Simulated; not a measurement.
**NiO2: energy over two strains**

A grid of calculations on NiO₂ (P-3m1, No. 164; 3 atoms in the cell), to see where the energy is lowest and how it rises around there.

Method: DFT LDA, scalar-relativistic, plane waves, PAW.

2 further runs of the same task are left out: 2 set aside as unsound or not needed.

**1. Starting point**

It takes space group P-3m1 (No. 164, trigonal). The conventional cell has a = 2.799 Å, b = 2.799 Å, c = 4.618 Å, α = 90.00°, β = 90.00°, γ = 120.00°. Ni (site symmetry -3m) is surrounded by 6 O at 1.88 Å. O (site symmetry 3m) is surrounded by 3 Ni at 1.88 Å.

Structure file:

```xyz
3
Lattice="2.7988 0.0000 0.0000 -1.3994 2.4238 0.0000 0.0000 0.0000 4.6183" Properties=species:S:1:pos:R:3 pbc="T T T"
Ni    0.0000    0.0000    2.3091
O     1.3994    0.8079    3.2607
O     0.0000    1.6159    1.3576
```

The structure comes from the Materials Project (structure only).

**2. Quick check of gap, pressure and forces**

Input file input.yaml:

```yaml
crystal:
  lattice:
    - [2.798781865, 0.0, 0.0]
    - [-1.3993909325, 2.4238161948, 0.0]
    - [0.0, 0.0, 4.618273]
  atoms:
    - { symbol: Ni, position: [0.0, 0.0, 0.5], spin: 2.0 }
    - { symbol: O, position: [0.66666667, 0.33333333, 0.706039] }
    - { symbol: O, position: [0.33333333, 0.66666667, 0.293961] }
basis:
  ecutwfc: 520.0
kpoints:
  mp_grid: { grid: [9, 9, 4] }
hamiltonian:
  xc: lda
  pseudopotentials: { kind: paw }
scf:
  occupations: { method: gaussian, width: 0.1 }
  lower_state_search: "off"
output:
  forces: true
  stress: true
  eigenvalues: true
  populations: true
magnetization:
  spin_polarized: true
```

Run with:

```
dft run input.yaml --threads 1 --pin off --max-ram 2048MiB --backend cpu --events-out ev --progress --plain --runs-dir out
```

What it wrote (excerpt; [...] marks lines left out):

```text
Warning: RAYON_NUM_THREADS=1 ignored (pool sized by the plan → 1); use --threads N
[...]
Pseudopotentials: kind: paw
Pseudopotential: Ni, paw, valence charge 18, recommended cutoff 420 eV (normal), Ni.paw
Pseudopotential: O, paw, valence charge 6, recommended cutoff 420 eV (normal), O.paw
Functional definition: SPW92
[...]
Crystal: 3 atoms, lattice volume = 31.329 Å³
Basis set: ecut = 520 eV, 833 PW (Γ)
Bands: 20, of which v1, the nominal top of the filled ones, is band 15 counted from 1 (14 counted from 0)
Symmetry: 12 space group operations
Space group: P-3m1 (ITA 164), of the structure as read, at distance tolerance 3.2e-5 Å
Magnetic group: BNS 164.85 (UNI 1315), of the structure as read, at distance tolerance 3.2e-5 Å
k-points: 43 of 324
[...]
Starting moments: Σ|m| = 2 μB on 1 of 3 sites
[...]
WARN: the starting moments were not kept: the SCF closed with an absolute magnetisation of 2.8e-6 μB, where they sum to 2 μB in size (1 site). That is at most 0.1 of that sum. Measured as dr2_m measures the in/out step, that magnetisation stands 7.8e-12 eV from none, at or under the [...]
E sigma→0 (E₀):  -6880.981033 eV
Fermi energy:    7.432977 eV
[...]
--- Forces (eV/Å), atoms counted from 1 ---
  atom   1  Ni     0.00000000     0.00000000     0.00000000
  atom   2  O     -0.00000000     0.00000000    -0.87684793
  atom   3  O      0.00000000     0.00000000     0.87684793
[...]
--- Stress (GPa, compression-positive) ---
      -11.916936      -0.000000       0.000000
        0.000000     -11.916936       0.000000
       -0.000000       0.000000     -10.183240
  P = ⅓ Tr σ = -11.3390 GPa (-113.390 kbar)
--- Band table (eV; the first three rows and the last of 86) ---
  k-point 0 ↑: bands = ["-96.4478", "-57.3057", "-57.3057", "-57.0448", "-12.4685", "-9.9463", "1.0798", "1.3913", "1.3913", "4.8354", "4.8354", "5.8344", "5.8344", "6.1569", "6.5385", "9.0777", "9.0777", "14.3857", "17.7861", "21.4774"]
[...]
--- Löwdin populations: 3 sites ---
  site symbol       q [e]    m [muB]
     0     Ni     16.7777     0.0000
     1      O      6.5494    -0.0000
     2      O      6.5494    -0.0000
  spilling = 0.004120 (of n_electrons = 30.000000)
```

It took 13 s on 1 thread of Arm Neoverse N1, shared host; peak memory 0.33 GiB.

Site by site:

| atom | Löwdin electrons |
| --- | --- |
| Ni1 | 16.78 |
| O2 | 6.55 |
| O3 | 6.55 |

Read-out: pressure -11.3 GPa, largest force 0.88 eV/Å, gap on this mesh 0.94 eV. Stress or forces are large, so a loose relaxation on a coarse mesh comes first.

**3. A loose first relaxation**

Changes to input.yaml since step 2:

```diff
@@ -6,3 +6,3 @@
   atoms:
-    - { symbol: Ni, position: [0.0, 0.0, 0.5], spin: 2.0 }
+    - { symbol: Ni, position: [0.0, 0.0, 0.5] }
     - { symbol: O, position: [0.66666667, 0.33333333, 0.706039] }
@@ -18,3 +18,2 @@
   occupations: { method: gaussian, width: 0.1 }
-  lower_state_search: "off"
 output:
@@ -23,4 +22,6 @@
   eigenvalues: true
-  populations: true
-magnetization:
-  spin_polarized: true
+relax:
+  adjacent_minimum: "off"
+  f_tol: 0.05
+  max_steps: 80
+  cell: { stress_tol: 0.5 }
```

Run with:

```
dft run input.yaml --threads 1 --pin off --max-ram 2048MiB --backend cpu --events-out ev --progress --plain --runs-dir out
```

What it wrote:

```text
Warning: RAYON_NUM_THREADS=1 ignored (pool sized by the plan → 1); use --threads N
Engine: dft, aarch64-unknown-linux-gnu
[... 4 set-up lines as earlier in the session ...]
  exchange = slater_x
  correlation = pw_c
Crystal: 3 atoms, lattice volume = 31.329 Å³
Basis set: ecut = 520 eV, 833 PW (Γ)
Bands: 19, of which v1, the nominal top of the filled ones, is band 15 counted from 1 (14 counted from 0)
[... 2 set-up lines as earlier in the session ...]
k-points: 43 of 324
Non-local potential: Ni, projectors of the file, l = 0: 3, l = 1: 2, l = 2: 3, l = 3: 1
Non-local potential: O, projectors of the file, l = 0: 2, l = 1: 2, l = 2: 1
PAW form: soft (Blöchl's): semilocal exchange-correlation on the pseudo side does not see the compensation charge
PAW frozen core: Ni, regenerated for the run's functional, and the local potential with it (the file was generated under x = pbe(κ = 0.804, μ = 0.2195149727645171), c = pbe(β = 0.06672455060314922))
PAW frozen core: O, regenerated for the run's functional, and the local potential with it (the file was generated under x = pbe(κ = 0.804, μ = 0.2195149727645171), c = pbe(β = 0.06672455060314922))
PAW one-centre angular grid: Ni, 590 points (default); XC on 64 Gauss nodes
PAW one-centre angular grid: O, 110 points (default); XC on 64 Gauss nodes
Initial density: superposition of atomic densities (neutral atoms: chi_scale 0, normalization atom), corrected by the library's trained network
Initial wavefunctions: pseudopotential atomic-orbital guess
Functional: x = slater, c = lda
SCF iter   1: F=—  HF=-6881.006632 eV  |F-HF|=—  |Δ(HF+E_count)|=         —  Δρ=1.82e-2  dr2=8.16e-2  ethr=1.77e-3  ⟨swp⟩=6.2  Hψ=3701  notcnv=0
preconditioner: auto → none  [insulator: Δε(μ)=0.972 eV  Ē_g=12.494 eV  σ=0.100 eV  W_gap=1.00  n_scr=8 (ndim 8)  ℏωp=31.1 eV  f_vac=0.201  D(μ)=0.00/eV (n_scr^D=0)  ε∞_Penn≈7.2]
SCF iter   2: F=—  HF=-6881.001025 eV  |F-HF|=—  |Δ(HF+E_count)|=   5.61e-3  Δρ=2.86e-2  dr2=1.85e-1  ethr=2.72e-4  ⟨swp⟩=2.0  Hψ=1781  notcnv=0  recentre
SCF iter   3: F=—  HF=-6880.992866 eV  |F-HF|=—  |Δ(HF+E_count)|=   8.16e-3  Δρ=1.84e-2  dr2=9.46e-2  ethr=2.72e-4  ⟨swp⟩=2.0  Hψ=1351  notcnv=0
SCF iter   4: F=—  HF=-6880.981209 eV  |F-HF|=—  |Δ(HF+E_count)|=   1.17e-2  Δρ=2.61e-3  dr2=5.96e-4  ethr=2.72e-4  ⟨swp⟩=2.0  Hψ=1225  notcnv=0
SCF iter   5: F=—  HF=-6880.981044 eV  |F-HF|=—  |Δ(HF+E_count)|=   1.66e-4  Δρ=4.57e-4  dr2=3.25e-5  ethr=1.99e-6  ⟨swp⟩=2.4  Hψ=1365  notcnv=0
SCF iter   6: F=—  HF=-6880.981033 eV  |F-HF|=—  |Δ(HF+E_count)|=   1.01e-5  Δρ=7.06e-5  dr2=3.82e-7  ethr=1.08e-7  ⟨swp⟩=2.0  Hψ=1261  notcnv=0
SCF iter   7: F=-6880.981033 eV  HF=-6880.981033 eV  |F-HF|=3.30e-8  |Δ(HF+E_count)|=   7.24e-8  Δρ=1.74e-5  dr2=5.24e-8  ethr=3.33e-10  ⟨swp⟩=6.0  Hψ=4066  notcnv=0
SCF 1 converged in 7 iterations: F = -6880.981033 eV  dr2 = 5.24e-8
relax step   1: F+E_penalty+E_count = -6880.98103338 eV  Δ(F+E_penalty+E_count) = +0.000e0 eV  max|allowed force component| = 8.770e-1 eV/Å  Δτ_max = 0.0000 Å  P = -11.340 GPa  Ω = 31.329 Å³  (7 SCF iters, dr2 threshold 1.00e-7 eV, accepted)
Crystal: 3 atoms, lattice volume = 29.951 Å³
Basis set: ecut = 520 eV, 785 PW (Γ)
Initial density: handed on by an earlier stage of this run
Initial wavefunctions: those handed on with the density
iter 1 solved again at ethr=3.13e-5 eV; its pass at ethr=3.10e-3 eV (dr2=9.38e-3 eV) is discarded
SCF iter   1: F=—  HF=-6881.034398 eV  |F-HF|=—  |Δ(HF+E_count)|=         —  Δρ=6.03e-3  dr2=9.51e-3  ethr=3.13e-5  ⟨swp⟩=2.0  Hψ=5114  notcnv=0
preconditioner: auto → none  [insulator: Δε(μ)=0.909 eV  Ē_g=12.804 eV  σ=0.100 eV  W_gap=1.00  n_scr=8 (ndim 8)  ℏωp=31.8 eV  f_vac=0.168  D(μ)=0.00/eV (n_scr^D=0)  ε∞_Penn≈7.2]
SCF iter   2: F=—  HF=-6881.040026 eV  |F-HF|=—  |Δ(HF+E_count)|=   5.63e-3  Δρ=1.81e-2  dr2=6.83e-2  ethr=3.13e-5  ⟨swp⟩=2.2  Hψ=1415  notcnv=0  recentre
SCF iter   3: F=—  HF=-6881.033346 eV  |F-HF|=—  |Δ(HF+E_count)|=   6.68e-3  Δρ=4.45e-3  dr2=4.60e-3  ethr=3.13e-5  ⟨swp⟩=2.2  Hψ=1423  notcnv=0
SCF iter   4: F=—  HF=-6881.032729 eV  |F-HF|=—  |Δ(HF+E_count)|=   6.17e-4  Δρ=2.56e-3  dr2=5.73e-4  ethr=1.53e-5  ⟨swp⟩=1.0  Hψ=953  notcnv=0
SCF iter   5: F=—  HF=-6881.032682 eV  |F-HF|=—  |Δ(HF+E_count)|=   4.68e-5  Δρ=2.02e-4  dr2=7.47e-6  ethr=1.91e-6  ⟨swp⟩=2.6  Hψ=1252  notcnv=0
SCF iter   6: F=—  HF=-6881.032683 eV  |F-HF|=—  |Δ(HF+E_count)|=   9.88e-7  Δρ=6.50e-5  dr2=4.56e-7  ethr=2.49e-8  ⟨swp⟩=2.2  Hψ=1420  notcnv=0
SCF iter   7: F=-6881.032683 eV  HF=-6881.032683 eV  |F-HF|=3.94e-10  |Δ(HF+E_count)|=   9.91e-9  Δρ=2.01e-5  dr2=2.63e-8  ethr=1.00e-9  ⟨swp⟩=6.0  Hψ=3913  notcnv=0
SCF 2 converged in 7 iterations: F = -6881.032683 eV  dr2 = 2.63e-8
relax step   2: F+E_penalty+E_count = -6881.03268283 eV  Δ(F+E_penalty+E_count) = -5.165e-2 eV  max|allowed force component| = 5.049e-1 eV/Å  Δτ_max = 0.0175 Å  P = -6.768 GPa  Ω = 29.951 Å³  energy of the carried Pulay correction = +3.246e-4 eV  (7 SCF iters, dr2 threshold 3.00e-7 eV, accepted)
Crystal: 3 atoms, lattice volume = 27.938 Å³
Basis set: ecut = 520 eV, 747 PW (Γ)
iter 1 solved again at ethr=7.25e-5 eV; its pass at ethr=3.10e-3 eV (dr2=2.17e-2 eV) is discarded
SCF iter   1: F=—  HF=-6881.063617 eV  |F-HF|=—  |Δ(HF+E_count)|=         —  Δρ=1.02e-2  dr2=2.23e-2  ethr=7.25e-5  ⟨swp⟩=2.0  Hψ=6088  notcnv=0
preconditioner: auto → none  [insulator: Δε(μ)=0.830 eV  Ē_g=13.194 eV  σ=0.100 eV  W_gap=1.00  n_scr=8 (ndim 8)  ℏωp=33.0 eV  f_vac=0.113  D(μ)=0.00/eV (n_scr^D=0)  ε∞_Penn≈7.2]
SCF iter   2: F=—  HF=-6881.076018 eV  |F-HF|=—  |Δ(HF+E_count)|=   1.24e-2  Δρ=2.77e-2  dr2=1.45e-1  ethr=7.25e-5  ⟨swp⟩=4.0  Hψ=2125  notcnv=0  recentre
SCF iter   3: F=—  HF=-6881.061225 eV  |F-HF|=—  |Δ(HF+E_count)|=   1.48e-2  Δρ=7.37e-3  dr2=1.05e-2  ethr=7.25e-5  ⟨swp⟩=3.8  Hψ=1989  notcnv=0
SCF iter   4: F=—  HF=-6881.059846 eV  |F-HF|=—  |Δ(HF+E_count)|=   1.38e-3  Δρ=4.20e-3  dr2=1.39e-3  ethr=3.50e-5  ⟨swp⟩=1.0  Hψ=921  notcnv=0
SCF iter   5: F=—  HF=-6881.059797 eV  |F-HF|=—  |Δ(HF+E_count)|=   4.88e-5  Δρ=6.56e-4  dr2=9.74e-5  ethr=4.64e-6  ⟨swp⟩=2.0  Hψ=1275  notcnv=0
SCF iter   6: F=—  HF=-6881.059784 eV  |F-HF|=—  |Δ(HF+E_count)|=   1.38e-5  Δρ=1.15e-4  dr2=1.08e-6  ethr=3.25e-7  ⟨swp⟩=2.4  Hψ=1277  notcnv=0
SCF iter   7: F=-6881.059783 eV  HF=-6881.059784 eV  |F-HF|=9.33e-8  |Δ(HF+E_count)|=   7.50e-8  Δρ=4.40e-5  dr2=2.14e-7  ethr=1.00e-9  ⟨swp⟩=8.1  Hψ=4969  notcnv=0
SCF 3 converged in 7 iterations: F = -6881.059783 eV  dr2 = 2.14e-7
relax step   3: F+E_penalty+E_count = -6881.05978349 eV  Δ(F+E_penalty+E_count) = -2.710e-2 eV  max|allowed force component| = 7.276e-2 eV/Å  Δτ_max = 0.0305 Å  P = +1.278 GPa  Ω = 27.938 Å³  energy of the carried Pulay correction = +8.259e-4 eV  (7 SCF iters, dr2 threshold 3.00e-7 eV, accepted)
Crystal: 3 atoms, lattice volume = 27.956 Å³
iter 1 solved again at ethr=2.21e-6 eV; its pass at ethr=3.10e-3 eV (dr2=6.64e-4 eV) is discarded
SCF iter   1: F=—  HF=-6881.060652 eV  |F-HF|=—  |Δ(HF+E_count)|=         —  Δρ=1.89e-3  dr2=6.63e-4  ethr=2.21e-6  ⟨swp⟩=3.5  Hψ=5305  notcnv=0
preconditioner: auto → none  [insulator: Δε(μ)=0.814 eV  Ē_g=13.138 eV  σ=0.100 eV  W_gap=1.00  n_scr=8 (ndim 8)  ℏωp=32.9 eV  f_vac=0.121  D(μ)=0.00/eV (n_scr^D=0)  ε∞_Penn≈7.3]
SCF iter   2: F=—  HF=-6881.061247 eV  |F-HF|=—  |Δ(HF+E_count)|=   5.95e-4  Δρ=5.35e-3  dr2=6.04e-3  ethr=2.21e-6  ⟨swp⟩=3.3  Hψ=1841  notcnv=0  recentre
SCF iter   3: F=—  HF=-6881.060575 eV  |F-HF|=—  |Δ(HF+E_count)|=   6.73e-4  Δρ=7.88e-4  dr2=8.95e-5  ethr=2.21e-6  ⟨swp⟩=3.2  Hψ=1847  notcnv=0
SCF iter   4: F=—  HF=-6881.060562 eV  |F-HF|=—  |Δ(HF+E_count)|=   1.26e-5  Δρ=1.86e-4  dr2=1.38e-6  ethr=2.98e-7  ⟨swp⟩=2.1  Hψ=1408  notcnv=0
SCF iter   5: F=-6881.060563 eV  HF=-6881.060563 eV  |F-HF|=2.60e-8  |Δ(HF+E_count)|=   3.78e-7  Δρ=2.17e-5  dr2=4.27e-8  ethr=1.00e-9  ⟨swp⟩=8.0  Hψ=4835  notcnv=0
SCF 4 converged in 5 iterations: F = -6881.060563 eV  dr2 = 4.27e-8
relax step   4: F+E_penalty+E_count = -6881.06056268 eV  Δ(F+E_penalty+E_count) = -7.792e-4 eV  max|allowed force component| = 1.285e-2 eV/Å  Δτ_max = 0.0034 Å  P = +0.313 GPa  Ω = 27.956 Å³  energy of the carried Pulay correction = +8.212e-4 eV  (5 SCF iters, dr2 threshold 3.00e-7 eV, accepted)
Crystal: 3 atoms, lattice volume = 27.787 Å³
Basis set: ecut = 520 eV, 735 PW (Γ)
iter 1 solved again at ethr=5.91e-6 eV; its pass at ethr=3.10e-3 eV (dr2=1.77e-3 eV) is discarded
SCF iter   1: F=—  HF=-6881.061033 eV  |F-HF|=—  |Δ(HF+E_count)|=         —  Δρ=3.00e-3  dr2=1.78e-3  ethr=5.91e-6  ⟨swp⟩=2.3  Hψ=5402  notcnv=0
preconditioner: auto → none  [insulator: Δε(μ)=0.788 eV  Ē_g=13.137 eV  σ=0.100 eV  W_gap=1.00  n_scr=8 (ndim 8)  ℏωp=33.0 eV  f_vac=0.113  D(μ)=0.00/eV (n_scr^D=0)  ε∞_Penn≈7.3]
SCF iter   2: F=—  HF=-6881.062771 eV  |F-HF|=—  |Δ(HF+E_count)|=   1.74e-3  Δρ=9.20e-3  dr2=1.73e-2  ethr=5.91e-6  ⟨swp⟩=3.8  Hψ=1967  notcnv=0  recentre
SCF iter   3: F=—  HF=-6881.060852 eV  |F-HF|=—  |Δ(HF+E_count)|=   1.92e-3  Δρ=1.32e-3  dr2=2.21e-4  ethr=5.91e-6  ⟨swp⟩=3.4  Hψ=1911  notcnv=0
SCF iter   4: F=—  HF=-6881.060839 eV  |F-HF|=—  |Δ(HF+E_count)|=   1.37e-5  Δρ=3.79e-4  dr2=8.54e-6  ethr=7.36e-7  ⟨swp⟩=1.8  Hψ=1293  notcnv=0
SCF iter   5: F=-6881.060840 eV  HF=-6881.060840 eV  |F-HF|=9.07e-8  |Δ(HF+E_count)|=   1.39e-6  Δρ=5.77e-5  dr2=2.70e-7  ethr=1.00e-9  ⟨swp⟩=7.4  Hψ=5761  notcnv=0
SCF 5 converged in 5 iterations: F = -6881.060840 eV  dr2 = 2.70e-7
relax step   5: F+E_penalty+E_count = -6881.06083986 eV  Δ(F+E_penalty+E_count) = -2.772e-4 eV  max|allowed force component| = 4.384e-3 eV/Å  Δτ_max = 0.0073 Å  P = +0.040 GPa  Ω = 27.787 Å³  energy of the carried Pulay correction = +8.649e-4 eV  (5 SCF iters, dr2 threshold 3.00e-7 eV, accepted)
Initial wavefunctions: pseudopotential atomic-orbital guess (no wavefunctions were taken with the density)
iter 1 solved again at ethr=1.51e-7 eV; its pass at ethr=3.10e-3 eV (dr2=4.52e-5 eV) is discarded
SCF iter   1: F=—  HF=-6881.059988 eV  |F-HF|=—  |Δ(HF+E_count)|=         —  Δρ=1.80e-4  dr2=1.58e-6  ethr=1.51e-7  ⟨swp⟩=3.3  Hψ=5964  notcnv=0
preconditioner: auto → none  [insulator: Δε(μ)=0.790 eV  Ē_g=13.136 eV  σ=0.100 eV  W_gap=1.00  n_scr=8 (ndim 8)  ℏωp=33.0 eV  f_vac=0.115  D(μ)=0.00/eV (n_scr^D=0)  ε∞_Penn≈7.3]
SCF iter   2: F=—  HF=-6881.059988 eV  |F-HF|=—  |Δ(HF+E_count)|=   2.27e-7  Δρ=1.32e-4  dr2=2.00e-6  ethr=5.27e-9  ⟨swp⟩=2.3  Hψ=1318  notcnv=0
SCF iter   3: F=—  HF=-6881.059991 eV  |F-HF|=—  |Δ(HF+E_count)|=   3.31e-6  Δρ=3.65e-4  dr2=2.80e-5  ethr=5.27e-9  ⟨swp⟩=2.0  Hψ=1462  notcnv=0  recentre
SCF iter   4: F=—  HF=-6881.059988 eV  |F-HF|=—  |Δ(HF+E_count)|=   3.25e-6  Δρ=7.43e-6  dr2=5.95e-9  ethr=5.27e-9  ⟨swp⟩=2.0  Hψ=1420  notcnv=0
SCF iter   5: F=-6881.059988 eV  HF=-6881.059988 eV  |F-HF|=0.00e0  |Δ(HF+E_count)|=  1.40e-10  Δρ=1.65e-6  dr2=1.73e-10  ethr=1.00e-11  ⟨swp⟩=5.9  Hψ=4111  notcnv=0
SCF 6 converged in 5 iterations: F = -6881.059988 eV  dr2 = 1.73e-10
relax step   6: F+E_penalty+E_count = -6881.05998793 eV  Δ(F+E_penalty+E_count) = +8.519e-4 eV  max|allowed force component| = 3.510e-3 eV/Å  Δτ_max = 0.0000 Å  P = +0.054 GPa  Ω = 27.787 Å³  stress off target by 7.79e-2 GPa  SCF on the basis re-selected at this cell (its energy is not comparable with the rows above)  (5 SCF iters)
basis re-selected at this cell: Δ(F+E_penalty+E_count) = +8.519e-4 eV, ΔP = +0.014 GPa vs the last step (what re-selecting the basis moved, of the pressure what is left beyond the Pulay correction that the steps carried, after the strain that the cell walked since its last selection, with what the two solves' SCF thresholds leave and, on support functions, any second-order correction that the steps lacked; it is no measure of the basis error at this ecutwfc). The dense FFT grid was sized anew with the basis: this SCF ran on 24×24×32 points, the steps before it on 24×24×36, so part of this shift can come from that change (see relax.cell in the input reference). This SCF's stress stands 7.79e-2 GPa from its target on what of the cell is left free (relax.cell.stress_tol is 5.00e-1 GPa) and its largest allowed force component is 3.51e-3 eV/Å (relax.f_tol is 5.00e-2 eV/Å): within both
SCF converged after 5 iterations
Free energy (F): -6881.059988 eV
Harris-Foulkes:  -6881.059988 eV  (|F-HF|=0.00e0)
Internal energy: -6881.059988 eV  (E = F + TS)
E sigma→0 (E₀):  -6881.059988 eV
Fermi energy:    9.482684 eV
--- Per-component energies (eV) ---
  E_band       = -456.362167
  E_kinetic    = 624.458199
  E_local      = -5522.896339  (includes V_loc(G=0)·N_el)
  E_nonlocal   = 728.790716
  E_hartree    = 2292.621600
  E_xc         = -228.953530
  E_vxc        = -295.122720  (∫ρ·V_xc dr)
  E_paw        = -1845.057074  (= ΣΔE_a)
  E_vpaw       = -576.836618  (= ΣTr[D̂ρ^β])
  E_aug_tail   = 0.001713  (compensation charges beyond the density's cutoff)
  E_ewald      = -2930.653237
  E_core_change = 0.627963  (= ΣΔE_core)
  E_smearing   = -0.000000  (= −TS)
  E_closure    = -0.000000  (closes the sum)
  Σ components = -6881.059988   (vs F -6881.059988, Δ=0.00e0)
--- Forces (eV/Å), atoms counted from 1 ---
  atom   1  Ni    -0.00000000     0.00000000     0.00000000
  atom   2  O      0.00000000     0.00000000    -0.00350958
  atom   3  O      0.00000000    -0.00000000     0.00350958
  max |Σ_I F_I| component: 1.85e-17 eV/Å
--- Stress (GPa, compression-positive) ---
        0.077900      -0.000000       0.000000
       -0.000000       0.077900       0.000000
        0.000000       0.000000       0.005371
  P = ⅓ Tr σ = 0.0537 GPa (0.537 kbar)
--- Band table (eV; the first three rows and the last of 43) ---
  k-point 0: bands = ["-94.6060", "-55.4803", "-55.4803", "-55.1813", "-11.0580", "-8.0098", "2.4792", "2.9106", "2.9106", "6.6623", "6.6623", "7.7268", "7.7268", "8.4115", "8.5153", "11.2010", "11.2010", "17.0899", "19.9896"]
  k-point 1: bands = ["-94.6060", "-55.4803", "-55.4803", "-55.1813", "-10.9358", "-8.2410", "2.9231", "2.9231", "3.0221", "6.6579", "6.6579", "7.3247", "7.6771", "7.6771", "8.9067", "11.2541", "11.2541", "17.8967", "20.0053"]
  k-point 2: bands = ["-94.6060", "-55.4803", "-55.4803", "-55.1814", "-10.7934", "-8.4875", "2.9358", "2.9358", "3.7728", "6.3597", "6.6537", "6.6537", "7.6281", "7.6281", "8.9911", "11.3061", "11.3061", "19.2862", "19.4587"]
  k-point 42: bands = ["-94.5991", "-55.5244", "-55.5244", "-55.1709", "-8.6297", "-8.6297", "2.6908", "2.6908", "3.6499", "5.3602", "5.3602", "5.5345", "7.0194", "8.0169", "8.0169", "10.6967", "10.6967", "22.2556", "24.2353"]
--- Relaxed structure (5 steps of the walk, 5 accepted, 1 SCFs on fresh bases) ---
  F+E_penalty+E_count = -6881.05998793 eV   max|allowed force component| = 3.510e-3 eV/Å   (the final SCF, on the basis selected at the relaxed cell)
  cell:  # Å, volume = 27.7868 Å³
    - [2.7624727323584404, 0.0, 0.0]
    - [-1.3812363661792202, 2.3923715634842195, -7.897496664792716e-34]
    - [0.0, -1.504767386788348e-33, 4.2044747069577015]
  atoms:
    - { symbol: Ni, position: [4.127894018861961e-34, -3.076261019229186e-35, 0.49999999999999994] }
    - { symbol: O, position: [0.6666666666666666, 0.3333333333333333, 0.7187630450666321] }
    - { symbol: O, position: [0.3333333333333333, 0.6666666666666666, 0.2812369549333677] }
```

Wall time 24 s (1 thread of Arm Neoverse N1, shared host); peak memory 0.32 GiB.

Step by step:

| step | E - E(step 1) (eV/cell) | largest force component (eV/Å) | pressure (GPa) | volume (Å³) |
| --- | --- | --- | --- | --- |
| 1 | 0.0000 | 0.8770 | -11.34 | 31.33 |
| 2 | -0.0517 | 0.5049 | -6.77 | 29.95 |
| 3 | -0.0787 | 0.0728 | 1.28 | 27.94 |
| 4 | -0.0795 | 0.0129 | 0.31 | 27.96 |
| 5 | -0.0798 | 0.0044 | 0.04 | 27.79 |
| 6 | -0.0790 | 0.0035 | 0.05 | 27.79 |

Step 1 is the start. Step 6 repeats the geometry before it on a plane-wave basis chosen anew for that cell, so its energy need not be comparable with the rows above.

|  | before | after | change |
| --- | --- | --- | --- |
| a (Å) | 2.799 | 2.762 | -1.3 % |
| b (Å) | 2.799 | 2.762 | -1.3 % |
| c (Å) | 4.618 | 4.204 | -9.0 % |
| volume (Å³/atom) | 10.44 | 9.26 | -11.3 % |
| shortest distance (Å) | 1.875 | 1.841 | -1.8 % |
| space group (0.01 Å) | P-3m1 | P-3m1 | same |

The run keeps the 12 symmetry operations of the start, so it could not have lowered the symmetry.

(Continued in part 2 of 4.)
